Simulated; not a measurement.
# AsH2 (doublet): correlated methods under varied settings at a displaced geometry (v1)

Aim: run AsH2 (doublet) at one geometry under a spread of methods and options, and see what each costs and gives.

Method: the settings change from run to run; program: unnamed code, Gaussian basis.

22 further runs of the same task are left out: 7 that didn't finish, 15 set aside as unsound or not needed.

## 1. The geometry

The geometry is a PBE0/def2-TZVP stationary point (not a proven minimum) with its atoms shifted at random (size 0.040 Å). No spin-orbit coupling is included. The filled d shell of As may be among the frozen orbitals whatever the setting's name suggests; the logs give the count.

3 atoms, charge 0, spin multiplicity 2.

Atoms are counted from 1 here; the program's logs count them from 0.

Bond lengths: As1–H2 1.523 Å, As1–H3 1.521 Å. Angles: H2–As1–H3 88.9°.

Geometry (Å):

```xyz
3
AsH2
As   -0.0006   -0.0285    0.0008
H    -0.0014    1.0280   -1.0962
H     0.0465    1.0873    1.0330
```

## 2. CCSD(T) on ROHF/6-31G

The input, in.yaml:

```yaml
crystal:
  periodic: [false, false, false]
  atoms:
    - {symbol: As, position_ang: [-0.000607, -0.028458, 0.000850]}
    - {symbol: H, position_ang: [-0.001440, 1.028005, -1.096198]}
    - {symbol: H, position_ang: [0.046524, 1.087305, 1.032989]}
basis:
  gaussian: {orbitals: 6-31G}
magnetization: {spin_polarized: false, initial_magnetization: 1}
correlation: {method: ccsd_t, electrons: outside_noble_gas}
```

Started as:

```sh
$ dft run in.yaml --threads 1 --pin off --events-out ev --progress --plain --max-ram 2393MiB
```

The program printed (excerpt; [...] marks lines left out):

```text
Functional definition: HF
  name "HF"
  cite "Fock, Z. Phys. 61, 126 (1930) doi:10.1007/BF01340294"
  parent pbe
[...]
315 factors; integrals over basis functions are off by at most 5.3e-4 eV
[...]
mean field -60816.78025343 eV, -2234.9754512193 hartree, gradient 1.4e-6 eV, S^2 0.750000; 1 other end points of the search recorded, 0 dependent functions left out
determinant -60816.78025343 eV, -2234.9754512193 hartree, with singles and doubles -60818.60416153 eV, -2235.0424786059 hartree
determinant -60813.73033312 eV, -2234.8633687153 hartree, with singles and doubles -60815.56879718 eV, -2234.9309310231 hartree
14 core orbitals not correlated: weight in the atoms' cores, before any rotation towards them, 0.999 or more for the frozen orbitals, at most 0.000 for the correlated occupied ones
reference -60816.78025343 eV, -2234.9754512193 hartree; 4, 3 occupied and 15, 16 virtual orbitals, 315 factors
second order -1.32403862 eV of doubles, -0.02876533 eV of singles
cycle   1  -1.82977974 eV  change   -1.1e-1 eV  update   8.7e-3
[...]
cycle   7  -1.83666339 eV  change    4.0e-6 eV  update   7.2e-6
perturbative correction -0.01738164 eV, -0.0006387633 hartree
Total energy: -60818.63429846 eV, -2235.0435861173 hartree
```

It took 0.91 s on 1 thread of Intel Xeon Platinum 8259CL at 2.50GHz, shared host.

From the report: correlation -1.8540 eV; T1 0.014; largest double amplitude 0.07.

## 3. CCSD(T) on ROHF/6-31G

Changes to in.yaml since step 2:

```diff
@@ -9,2 +9,4 @@
 magnetization: {spin_polarized: false, initial_magnetization: 1}
-correlation: {method: ccsd_t, electrons: outside_noble_gas}
+correlation: {method: ccsd_t, electrons: valence, diis_vectors: 12}
+scf: {lower_state_search: off}
+output: {forces: true}
```

The command is unchanged.

The program printed (excerpt; [...] marks lines left out):

```text
Functional definition: HF
  name "HF"
  cite "Fock, Z. Phys. 61, 126 (1930) doi:10.1007/BF01340294"
  parent pbe
[...]
315 factors; integrals over basis functions are off by at most 5.3e-4 eV
[...]
mean field -60816.78025343 eV, -2234.9754512193 hartree, gradient 1.4e-6 eV, S^2 0.750000; 0 other end points of the search recorded, 0 dependent functions left out
9 core orbitals not correlated: weight in the atoms' cores, before any rotation towards them, 1.000 or more for the frozen orbitals, at most 0.000 for the correlated occupied ones
reference -60816.78025343 eV, -2234.9754512193 hartree; 9, 8 occupied and 15, 16 virtual orbitals, 315 factors
second order -5.33908811 eV of doubles, -0.02923432 eV of singles
cycle   1  -5.32467623 eV  change    4.4e-2 eV  update   5.2e-2
[...]
cycle  11  -5.54192136 eV  change   -2.8e-7 eV  update   9.0e-7
perturbative correction -0.04765710 eV, -0.0017513661 hartree
[...]
Total energy: -60822.36983189 eV, -2235.1808644389 hartree
Atom 0 at    -0.000607    -0.028458     0.000850 Å, force    -0.015025    -0.674322    -0.009616 eV/Å
Atom 1 at    -0.001440     1.028005    -1.096198 Å, force    -0.005060     0.306847    -0.538468 eV/Å
Atom 2 at     0.046524     1.087305     1.032989 Å, force     0.020084     0.367475     0.548084 eV/Å
Dipole moment:     0.003303     0.153989    -0.003630 e Å
Checks for a lower state left out: starts, cluster_reference, orbital_swaps, neighbouring_geometries, increment
```

Wall time 2 s (1 thread of Intel Xeon Platinum 8259CL at 2.50GHz, shared host).

From the report: correlation -5.5896 eV; T1 0.009; largest double amplitude 0.07.

## 4. MP2 on ROHF/def2-TZVP

The input, in.yaml:

```yaml
crystal:
  periodic: [false, false, false]
  atoms:
    - {symbol: As, position_ang: [-0.000607, -0.028458, 0.000850]}
    - {symbol: H, position_ang: [-0.001440, 1.028005, -1.096198]}
    - {symbol: H, position_ang: [0.046524, 1.087305, 1.032989]}
basis:
  gaussian: {orbitals: def2-TZVP}
magnetization: {spin_polarized: false, initial_magnetization: 1}
correlation: {method: mp2, electrons: outside_noble_gas}
```

The command is unchanged.

The program printed:

```text
Functional definition: HF
  name "HF"
  cite "Fock, Z. Phys. 61, 126 (1930) doi:10.1007/BF01340294"
  parent pbe
  exchange = exact_x
  correlation = 0
422 factors; integrals over basis functions are off by at most 8.4e-4 eV
mean field evaluation 1: about -60826.2987 eV, gradient 7.1e0 eV
mean field evaluation 2: about -60826.2991 eV, gradient 7.1e0 eV
mean field evaluation 4: about -60826.6185 eV, gradient 1.1e0 eV
mean field evaluation 8: about -60826.6218 eV, gradient 3.4e-4 eV
mean field -60826.62175498 eV, -2235.3371197306 hartree, gradient 2.4e-6 eV, S^2 0.750000; 0 other end points of the search recorded, 0 dependent functions left out
mean field evaluation 16: about -60826.7475 eV, gradient 2.9e-1 eV
14 core orbitals not correlated: weight in the atoms' cores, before any rotation towards them, 1.000 or more for the frozen orbitals, at most 0.000 for the correlated occupied ones
reference -60826.62175498 eV, -2235.3371197306 hartree; 4, 3 occupied and 42, 43 virtual orbitals, 422 factors
second order -3.34355677 eV of doubles, -0.07073323 eV of singles
Total energy: -60830.03604499 eV, -2235.4625925741 hartree
```

Wall time 0.93 s (1 thread of Intel Xeon Platinum 8259CL at 2.50GHz, shared host).

## 5. CASSCF(1,3)/6-31G

Changes to in.yaml since step 4:

```diff
@@ -7,4 +7,5 @@
 basis:
-  gaussian: {orbitals: def2-TZVP}
+  gaussian: {orbitals: 6-31G}
 magnetization: {spin_polarized: false, initial_magnetization: 1}
-correlation: {method: mp2, electrons: outside_noble_gas}
+correlation: {active_space: {window: {electrons: 1, orbitals: 3}}}
+output: {forces: true}
```

Same command.

The program printed (excerpt; [...] marks lines left out):

```text
Functional definition: HF
  name "HF"
  cite "Fock, Z. Phys. 61, 126 (1930) doi:10.1007/BF01340294"
  parent pbe
[...]
315 factors; integrals over basis functions are off by at most 5.3e-4 eV
[...]
mean field -60816.78025343 eV, -2234.9754512193 hartree, gradient 1.4e-6 eV, S^2 0.750000; 0 other end points of the search recorded, 0 dependent functions left out
reference -60816.78025343 eV, -2234.9754512193 hartree; 18, 17 occupied and 15, 16 virtual orbitals, 315 factors
state -60816.78025343 eV, -2234.9754512193 hartree
[...]
Total energy: -60816.78025343 eV, -2234.9754512193 hartree
Atom 0 at    -0.000607    -0.028458     0.000850 Å, force     0.003909     0.214741    -0.036891 eV/Å
Atom 1 at    -0.001440     1.028005    -1.096198 Å, force    -0.007745    -0.129652    -0.223422 eV/Å
Atom 2 at     0.046524     1.087305     1.032989 Å, force     0.003835    -0.085089     0.260312 eV/Å
Dipole moment:     0.003019     0.140534    -0.003135 e Å
```

It took 0.93 s on 1 thread of Intel Xeon Platinum 8259CL at 2.50GHz, shared host.

From the report: 3 determinants; active occupations 1.00, 0.00, 0.00. With so small a space the active step adds no correlation: the energy is the mean field's.

## 6. CCSDT(Q) on UHF/STO-3G

The input, in.yaml:

```yaml
crystal:
  periodic: [false, false, false]
  atoms:
    - {symbol: As, position_ang: [-0.000607, -0.028458, 0.000850]}
    - {symbol: H, position_ang: [-0.001440, 1.028005, -1.096198]}
    - {symbol: H, position_ang: [0.046524, 1.087305, 1.032989]}
basis:
  gaussian: {orbitals: STO-3G}
magnetization: {spin_polarized: true, initial_magnetization: 1}
correlation: {method: ccsdt_q, electrons: outside_noble_gas}
```

Same command.

The program printed (excerpt; [...] marks lines left out):

```text
Functional definition: HF
  name "HF"
  cite "Fock, Z. Phys. 61, 126 (1930) doi:10.1007/BF01340294"
  parent pbe
[...]
227 factors; integrals over basis functions are off by at most 3.9e-8 eV
[...]
mean field -60148.29846752 eV, -2210.4091987002 hartree, gradient 4.1e-6 eV, S^2 0.758603; 0 other end points of the search recorded, 0 dependent functions left out
14 core orbitals not correlated: weight in the atoms' cores, before any rotation towards them, 0.992 or more for the frozen orbitals, at most 0.004 for the correlated occupied ones
reference -60148.29846752 eV, -2210.4091987002 hartree; 4, 3 occupied and 2, 3 virtual orbitals, 227 factors
second order -0.71835743 eV of doubles, -0.00000000 eV of singles
cycle   1  -0.96678999 eV  change   -2.5e-1 eV  update   4.5e-2
[...]
cycle  11  -1.12892986 eV  change    5.5e-8 eV  update   1.4e-7
perturbative correction -0.00000561 eV, -0.0000002060 hartree
Total energy: -60149.42740298 eV, -2210.4506863133 hartree
```

Wall time 0.51 s (1 thread of Intel Xeon Platinum 8259CL at 2.50GHz, shared host).

From the report: ⟨S²⟩ of the determinant 0.759 (pure doublet: 0.75); correlation -1.1289 eV; T1 0.007; largest double amplitude 0.09.

## 7. BCCD(T) on UHF/def2-SVPD

Changes to in.yaml since step 6:

```diff
@@ -7,4 +7,5 @@
 basis:
-  gaussian: {orbitals: STO-3G}
+  gaussian: {orbitals: def2-SVPD}
 magnetization: {spin_polarized: true, initial_magnetization: 1}
-correlation: {method: ccsdt_q, electrons: outside_noble_gas}
+correlation: {method: bccd_t, electrons: outside_noble_gas}
+scf: {lower_state_search: off}
```

Launched as before.

The program printed (excerpt; [...] marks lines left out):

```text
Functional definition: HF
  name "HF"
  cite "Fock, Z. Phys. 61, 126 (1930) doi:10.1007/BF01340294"
  parent pbe
[...]
520 factors; integrals over basis functions are off by at most 9.3e-4 eV
[...]
mean field -60819.17067912 eV, -2235.0632977432 hartree, gradient 1.4e-6 eV, S^2 0.764780; 0 other end points of the search recorded, 0 dependent functions left out
14 core orbitals not correlated: weight in the atoms' cores, before any rotation towards them, 1.000 or more for the frozen orbitals, at most 0.000 for the correlated occupied ones
reference -60819.17067912 eV, -2235.0632977432 hartree; 4, 3 occupied and 36, 37 virtual orbitals, 520 factors
second order -2.83549851 eV of doubles, -0.00000000 eV of singles
cycle   1  -3.33023903 eV  change   -4.9e-1 eV  update   5.5e-2
[...]
cycle  10  -3.50812772 eV  change   -4.3e-6 eV  update   2.9e-6
perturbative correction -0.09407615 eV, -0.0034572347 hartree
Total energy: -60822.77288299 eV, -2235.1956762938 hartree
Checks for a lower state left out: stability, starts, cluster_reference, orbital_swaps, neighbouring_geometries, increment
```

It took 1.7 s on 1 thread of Intel Xeon Platinum 8259CL at 2.50GHz, shared host.

From the report: ⟨S²⟩ of the determinant 0.765 (pure doublet: 0.75); correlation -3.6022 eV; largest double amplitude 0.05.

## 8. NEVPT2(1,5)/aug-cc-pVDZ

The input, in.yaml:

```yaml
crystal:
  periodic: [false, false, false]
  atoms:
    - {symbol: As, position_ang: [-0.000607, -0.028458, 0.000850]}
    - {symbol: H, position_ang: [-0.001440, 1.028005, -1.096198]}
    - {symbol: H, position_ang: [0.046524, 1.087305, 1.032989]}
basis:
  gaussian: {orbitals: aug-cc-pVDZ}
magnetization: {spin_polarized: false, initial_magnetization: 1}
correlation: {method: sc_nevpt2, electrons: outside_noble_gas, active_space: {window: {electrons: 1, orbitals: 5}, states: [{multiplicity: 2, weights: [1, 0.5]}]}}
accuracy: high
```

Launched as before.

The program printed (excerpt; [...] marks lines left out):

```text
Functional definition: HF
  name "HF"
  cite "Fock, Z. Phys. 61, 126 (1930) doi:10.1007/BF01340294"
  parent pbe
[...]
1015 factors; integrals over basis functions are off by at most 4.5e-9 eV
[...]
mean field -60825.83761357 eV, -2235.3083030652 hartree, gradient 1.8e-8 eV, S^2 0.750000; 0 other end points of the search recorded, 0 dependent functions left out
reference -60825.83761357 eV, -2235.3083030652 hartree; 18, 17 occupied and 36, 37 virtual orbitals, 1015 factors
state -60825.82306320 eV, -2235.3077683489 hartree
state -60820.38604728 eV, -2235.1079616991 hartree
state -60825.82306320 eV, -2235.3077683489 hartree; corrected -60828.85859308 eV, -2235.4193220146 hartree
state -60820.38604728 eV, -2235.1079616991 hartree; corrected -60823.36799119 eV, -2235.2175461166 hartree
WARN: 3 active orbitals are nearly empty or full. The corrections depend on them more than the energy does, and are more stable in an active space without them
Total energy: -60827.02839245 eV, -2235.3520633820 hartree
```

Wall time 7.5 s (1 thread of Intel Xeon Platinum 8259CL at 2.50GHz, shared host).

From the report: The report marks this result as in doubt.

## 9. CASSCF(3,2)/def2-SVPD

The input, in.yaml:

```yaml
crystal:
  periodic: [false, false, false]
  atoms:
    - {symbol: As, position_ang: [-0.000607, -0.028458, 0.000850]}
    - {symbol: H, position_ang: [-0.001440, 1.028005, -1.096198]}
    - {symbol: H, position_ang: [0.046524, 1.087305, 1.032989]}
basis:
  gaussian: {orbitals: def2-SVPD}
magnetization: {spin_polarized: false, initial_magnetization: 1}
correlation: {active_space: {window: {electrons: 3, orbitals: 2}}}
```

Launched as before.

The program printed:

```text
Functional definition: HF
  name "HF"
  cite "Fock, Z. Phys. 61, 126 (1930) doi:10.1007/BF01340294"
  parent pbe
  exchange = exact_x
  correlation = 0
520 factors; integrals over basis functions are off by at most 9.3e-4 eV
mean field evaluation 1: about -60818.7608 eV, gradient 6.8e0 eV
mean field evaluation 2: about -60818.7621 eV, gradient 6.8e0 eV
mean field evaluation 4: about -60819.0501 eV, gradient 9.8e-1 eV
mean field evaluation 8: about -60819.0530 eV, gradient 2.3e-4 eV
mean field -60819.05297679 eV, -2235.0589722625 hartree, gradient 1.8e-6 eV, S^2 0.750000; 0 other end points of the search recorded, 0 dependent functions left out
reference -60819.05297679 eV, -2235.0589722625 hartree; 18, 17 occupied and 36, 37 virtual orbitals, 520 factors
state -60819.05297679 eV, -2235.0589722625 hartree
Total energy: -60819.05297679 eV, -2235.0589722625 hartree
```

It took 1.7 s on 1 thread of Intel Xeon Platinum 8259CL at 2.50GHz, shared host.

From the report: 2 determinants; active occupations 2.00, 1.00. With so small a space the active step adds no correlation: the energy is the mean field's.

## 10. CISD/cc-pVDZ

Changes to in.yaml since step 9:

```diff
@@ -7,4 +7,5 @@
 basis:
-  gaussian: {orbitals: def2-SVPD}
+  gaussian: {orbitals: cc-pVDZ}
 magnetization: {spin_polarized: false, initial_magnetization: 1}
-correlation: {active_space: {window: {electrons: 3, orbitals: 2}}}
+correlation: {active_space: {ras: {orbitals: [8, 1, 19], electrons: 17, max_holes: 2, max_particles: 2}, fixed_orbitals: true}}
+scf: {lower_state_search: off}
```

Same command.

The program printed:

```text
Functional definition: HF
  name "HF"
  cite "Fock, Z. Phys. 61, 126 (1930) doi:10.1007/BF01340294"
  parent pbe
  exchange = exact_x
  correlation = 0
these checks for a lower state are left out or cut short: stability, starts, cluster_reference, orbital_swaps, neighbouring_geometries, increment
416 factors; integrals over basis functions are off by at most 1.1e-3 eV
mean field evaluation 1: about -60825.5112 eV, gradient 6.8e0 eV
mean field evaluation 2: about -60825.5121 eV, gradient 6.8e0 eV
mean field evaluation 4: about -60825.7857 eV, gradient 4.2e-1 eV
mean field evaluation 8: about -60825.7867 eV, gradient 1.3e-6 eV
mean field -60825.78673819 eV, -2235.3064334293 hartree, gradient 8.5e-6 eV, S^2 0.750000; 0 other end points of the search recorded, 0 dependent functions left out
reference -60825.78673819 eV, -2235.3064334293 hartree; 18, 17 occupied and 19, 20 virtual orbitals, 416 factors
state -60829.51500948 eV, -2235.4434448723 hartree
Total energy: -60829.51500948 eV, -2235.4434448723 hartree
Checks for a lower state left out: stability, starts, cluster_reference, orbital_swaps, neighbouring_geometries, increment
```

Run time: 4.5 s. Hardware: 1 thread of Intel Xeon Platinum 8259CL at 2.50GHz, shared host.

From the report: 31,026 determinants.

## 11. All runs side by side

 † marks a result that the program doubts.

| level | correlated | functions | energy (eV) | time |
| --- | --- | --- | --- | --- |
| CCSD(T) on ROHF/6-31G | outside noble gas | 33 | -60818.6343 | 0.91 s |
| CCSD(T) on ROHF/6-31G | valence | 33 | -60822.3698 | 2 s |
| MP2 on ROHF/def2-TZVP | outside noble gas | 60 | -60830.0360 | 0.93 s |
| CASSCF(1,3)/6-31G |  | 33 | -60816.7803 | 0.93 s |
| CCSDT(Q) on UHF/STO-3G | outside noble gas | 20 | -60149.4274 | 0.51 s |
| BCCD(T) on UHF/def2-SVPD | outside noble gas | 54 | -60822.7729 | 1.7 s |
| NEVPT2(1,5)/aug-cc-pVDZ (mean of several states) † | outside noble gas | 54 | -60827.0284 | 7.5 s |
| CASSCF(3,2)/def2-SVPD |  | 54 | -60819.0530 | 1.7 s |
| CISD/cc-pVDZ | valence | 37 | -60829.5150 | 4.5 s |

## 12. What came out

| quantity | value |
| --- | --- |
| runs | 9 |
| quickest | CCSDT(Q) on UHF/STO-3G, 0.51 s |
| slowest | NEVPT2(1,5)/aug-cc-pVDZ (mean of several states) †, 7.5 s |

Total energies in different bases, with other cores or another treatment of relativity can't be set against each other. NEVPT2(1,5)/aug-cc-pVDZ (mean of several states) † took 15 times as long as CCSDT(Q) on UHF/STO-3G; the jobs differ in more than the method.
